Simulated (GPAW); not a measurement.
**ZrTiB4: band structure with PBEsol**

Crystal: ZrTiB4.

```
Zr Ti B
1.0
     3.09712    0.00000    0.00000
    -1.54856    2.68219    0.00000
     0.00000    0.00000    6.79450
Zr Ti B
1 1 4
Direct
  0.00000 0.00000 0.50000
  0.00000 0.00000 0.00000
  0.66667 0.33333 0.23357
  0.66667 0.33333 0.76643
  0.33333 0.66667 0.23357
  0.33333 0.66667 0.76643
```

The cell comes from a database or a generator and needn't be the stable form of this composition.

```json
{
 "Program": "GPAW 26.7.0",
 "Task": "band structure",
 "Functional": "PBEsol",
 "Potentials or basis": "PAW data sets generated in the run's folder for this functional",
 "Cutoff": "800 eV",
 "Basis": "pw",
 "k mesh": "10 × 10 × 4",
 "Occupations": "fermi-dirac, width 0.05 eV",
 "Spin": "spin-orbit coupling, no magnetisation",
 "Maxiter": "150",
 "Band path": "GMKGALHA,LM,KH",
 "Band points": "80",
 "spin axis theta (degrees)": "54.7",
 "spin axis phi (degrees)": "45",
 "Soc after scf": "second variation"
}
```

The pressure is -5.0 GPa and the largest force is 0.061 eV/Å. The band gap along the path is none (metal or under the smearing width).

Forces in eV/Å, atoms in the order of the input:
```
Zr   0.000  0.000  0.000
Ti   0.000  0.000  0.000
B    0.000  0.000  0.061
B    0.000  0.000 -0.061
B    0.000  0.000  0.061
B    0.000  0.000 -0.061
```

Stress tensor (GPa, compression positive):
```
-4.30  0.00  0.00
 0.00 -4.30  0.00
 0.00  0.00 -6.41
```

Levels at the corners of the path, in eV from the Fermi level:
```tsv
point	band 32	band 33	band 34	band 35	band 36	band 37	band 38	band 39	band 40	band 41
Γ	-0.61	-0.61	-0.61	0.06	0.06	0.08	0.08	0.67	0.67	0.73
M	-3.06	-2.43	-2.43	-2.40	-2.40	1.80	1.80	2.64	2.64	2.66
K	-2.72	-2.07	-2.07	-2.06	-2.06	1.49	1.49	1.52	1.52	2.09
Γ	-0.61	-0.61	-0.61	0.06	0.06	0.08	0.08	0.67	0.67	0.73
A	-1.66	0.07	0.07	0.41	0.41	0.48	0.48	0.49	0.49	1.74
L	-3.00	-2.55	-2.55	-2.24	-2.24	1.43	1.43	2.30	2.30	2.64
H	-2.94	-2.18	-2.18	-2.10	-2.10	2.14	2.14	2.72	2.72	2.74
A	-1.66	0.07	0.07	0.41	0.41	0.48	0.48	0.49	0.49	1.74
L	-3.00	-2.55	-2.55	-2.24	-2.24	1.43	1.43	2.30	2.30	2.64
M	-3.06	-2.43	-2.43	-2.40	-2.40	1.80	1.80	2.64	2.64	2.66
K	-2.72	-2.07	-2.07	-2.06	-2.06	1.49	1.49	1.52	1.52	2.09
H	-2.94	-2.18	-2.18	-2.10	-2.10	2.14	2.14	2.72	2.72	2.74
```

Run time: 3.4 min on 1 thread of Arm Neoverse V2, on a shared host, peak memory 0.73 GiB.

Caveat: spin-orbit coupling was added after a scalar SCF, so levels and gaps hold it while energy, forces, pressure and moments don't; this program's spin-orbit splittings come out too wide for heavy elements.
